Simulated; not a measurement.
Crystal: MnCo.

```xyz
2
Lattice="2.8536 0.0000 0.0000 0.0000 2.8536 0.0000 0.0000 0.0000 2.8536" Properties=species:S:1:pos:R:3 pbc="T T T"
Co    1.4268    1.4268    1.4268
Mn    0.0000    0.0000    0.0000
```

The cell comes from a database or a generator and needn't be the stable form of this composition.

Alike in all runs: program unnamed; functional PBEsol; potentials or basis built-in PAW; cutoff 420 eV (not typed: the program's choice for these potentials); k mesh 8 × 8 × 8; occupations fermi-dirac, width 0.05 eV.

Q: Only the start or the spin constraint differs. Which run ends lowest in energy?
A. collinear spin, ferromagnetic start of up to 3 μB; fixed moment 4.5
B. collinear spin, ferromagnetic start of up to 4 μB; fixed moment 6
C. collinear spin, program default start; fixed moment 0
D. collinear spin, ferromagnetic start of up to 2 μB; fixed moment 3
E. collinear spin, ferromagnetic start of up to 1 μB; fixed moment 1.5
F. collinear spin, ferromagnetic start of up to 5 μB; fixed moment 7.5

A: A.

```csv
start,free energy over the lowest (meV/atom),net moment (μB),site or absolute moments (μB),gap
"collinear spin, program default start; fixed moment 0",366.9,0.00,-,-
"collinear spin, ferromagnetic start of up to 4 μB; fixed moment 6",472.6,6.00,Co +2.15; Mn +3.51,-
"collinear spin, ferromagnetic start of up to 5 μB; fixed moment 7.5",1840.1,7.50,Co +2.66; Mn +4.05,-
"collinear spin, ferromagnetic start of up to 2 μB; fixed moment 3",85.3,3.00,Co +1.10; Mn +1.93,-
"collinear spin, ferromagnetic start of up to 1 μB; fixed moment 1.5",264.9,1.50,Co +1.22; Mn +0.33,-
"collinear spin, ferromagnetic start of up to 3 μB; fixed moment 4.5",0.0,4.50,Co +1.52; Mn +2.90,-
"collinear spin, ferromagnetic start of up to 6 μB; fixed moment 9",4655.1,9.00,Co +3.24; Mn +4.50,-
"collinear spin, ferromagnetic start of up to 8 μB; fixed moment 12",12978.3,12.00,Co +4.51; Mn +5.14,-
```

All polarised runs hold their moment fixed, so the table maps the energy against it. A still lower state may exist.

Caveats: the total moment is fixed, so each spin has its own Fermi level.

Cost: 8 timed runs behind this (PBEsol single point; inputs of 2 atoms) took 0.96 to 2.7 s of wall time each (median 1.7 s), on 2 threads of AMD EPYC 7R43 (Zen 3). Launch command: `dft run input.yaml --threads 2 --pin off --max-ram 5632MiB --backend cpu --events-out ev --progress --plain --runs-dir out`. The hosts were shared, so the times are rough. The program was a development build.
